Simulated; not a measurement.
# CsAgAs: a trial structure relaxed, part 2 of 2

The task: take a trial cell of CsAgAs to zero force and stress.

DFT PBE, scalar-relativistic, plane waves, PAW.

## (6) Second relaxation, mesh chosen anew

Contents of input.yaml:

```yaml
crystal:
  lattice:
    - [4.4524837295, 0.0, 0.0]
    - [-2.2262418647, 3.8559640197, 0.0]
    - [0.0, 0.0, 5.8938976707]
  atoms:
    - { symbol: Cs, position: [0.6666666667, 0.3333333333, 0.5] }
    - { symbol: Ag, position: [0.0, 0.0, 0.0] }
    - { symbol: As, position: [0.3333333333, 0.6666666667, 0.0] }
basis:
  ecutwfc: 420
kpoints:
  mp_grid: { grid: [12, 12, 8] }
hamiltonian:
  xc: pbe
scf:
  occupations: { method: gaussian, width: 0.1 }
output:
  forces: true
  stress: true
  eigenvalues: true
relax:
  adjacent_minimum: "off"
  f_tol: 0.01
  max_steps: 80
  cell: { stress_tol: 0.05 }
```

On the command line:

```
> dft run input.yaml --threads 1 --pin off --max-ram 2048MiB --backend cpu --events-out ev --progress --plain --runs-dir out
```

Output (excerpt; [...] marks lines left out):

```text
Warning: RAYON_NUM_THREADS=1 ignored (pool sized by the plan → 1); use --threads N
[...]
Pseudopotentials: kind: paw
Pseudopotential: Cs, paw, valence charge 9, recommended cutoff 420 eV (normal), Cs.paw
Pseudopotential: Ag, paw, valence charge 19, recommended cutoff 420 eV (normal), Ag.paw
Pseudopotential: As, paw, valence charge 15, recommended cutoff 420 eV (normal), As.paw
Functional definition: PBE
[...]
Crystal: 3 atoms, lattice volume = 101.190 Å³
Basis set: ecut = 420 eV, 1969 PW (Γ), exchange–correlation on 60×60×80 points (8 copies of the dense FFT grid, shifted against one another)
Bands: 26, of which v1, the nominal top of the filled ones, is band 22 counted from 1 (21 counted from 0)
Symmetry: 12 space group operations
Space group: P-6m2 (ITA 187), of the structure as read, at distance tolerance 4.7e-5 Å
k-points: 95 of 1152 (time reversal used)
[...]
  atom   1  Cs     0.00000000    -0.00000000    -0.00000000
  atom   2  Ag     0.00000000    -0.00000000    -0.00000000
  atom   3  As    -0.00000000     0.00000000     0.00000000
[...]
--- Stress (GPa, compression-positive) ---
        0.018905      -0.000000       0.000000
       -0.000000       0.018905       0.000000
        0.000000       0.000000       0.026762
  P = ⅓ Tr σ = 0.0215 GPa (0.215 kbar)
--- Band table (eV; the first three rows and the last of 95) ---
[... band rows left out ...]
[...]
--- Relaxed structure (1 steps of the walk, 1 accepted, 1 SCFs on fresh bases) ---
  F+E_penalty+E_count = -18117.97898594 eV   max|allowed force component| = 2.766e-17 eV/Å   (the final SCF, on the basis selected at the relaxed cell)
  cell:  # Å, volume = 101.1901 Å³
    - [4.452483729509306, -2.8867450022643996e-11, 0.0]
    - [-2.226241864729653, 3.855964019706374, 0.0]
    - [0.0, 0.0, 5.8938976707]
  atoms:
    - { symbol: Cs, position: [0.6666666666666666, 0.33333333333333326, 0.5] }
    - { symbol: Ag, position: [0.0, 0.0, 0.0] }
    - { symbol: As, position: [0.33333333333333326, 0.6666666666666665, 0.0] }
```

Run time: 53 s. Hardware: 1 thread of Arm Neoverse V2, shared host; peak memory 0.49 GiB.

Step by step:

| step | E - E(step 1) (eV/cell) | largest force component (eV/Å) | pressure (GPa) | volume (Å³) |
| --- | --- | --- | --- | --- |
| 1 | 0.0000 | 0.0000 | 0.02 | 101.19 |
| 2 | 0.0000 | 0.0000 | 0.02 | 101.19 |

Step 1 is the start. Step 2 repeats the geometry before it on a plane-wave basis chosen anew for that cell, so its energy need not be comparable with the rows above.

|  | before | after | change |
| --- | --- | --- | --- |
| a (Å) | 4.452 | 4.452 | 0.0 % |
| b (Å) | 4.452 | 4.452 | 0.0 % |
| c (Å) | 5.894 | 5.894 | 0.0 % |
| volume (Å³/atom) | 33.73 | 33.73 | 0.0 % |
| shortest distance (Å) | 2.571 | 2.571 | 0.0 % |
| space group (0.01 Å) | P-6m2 | P-6m2 | same |

Forces and stress were held to the start's 12 operations: a distortion of lower symmetry was not tested.

## (7) Results

This closing draws on all 2 parts. Changes of volume or cell count from the first structure of part 1.

| quantity | value |
| --- | --- |
| symmetry at the end (tolerance 0.05 Å) | space group P-6m2 (No. 187) |
| conventional cell | a = 4.452 Å, b = 4.452 Å, c = 5.894 Å, α = 90.00°, β = 90.00°, γ = 120.00° |
| volume | 33.73 Å³/atom |
| energy over the elements | -0.17 eV/atom |
| gap on the mesh | none (metal) |

In words: The space group P-6m2 (No. 187) is kept, and the volume per atom grows by 11.0 % from the first guess. It lies below the elements, which doesn't yet make it stable: competing phases were not computed in this session. No finished test with a distortion of lower symmetry is shown, so the end may be a saddle point.
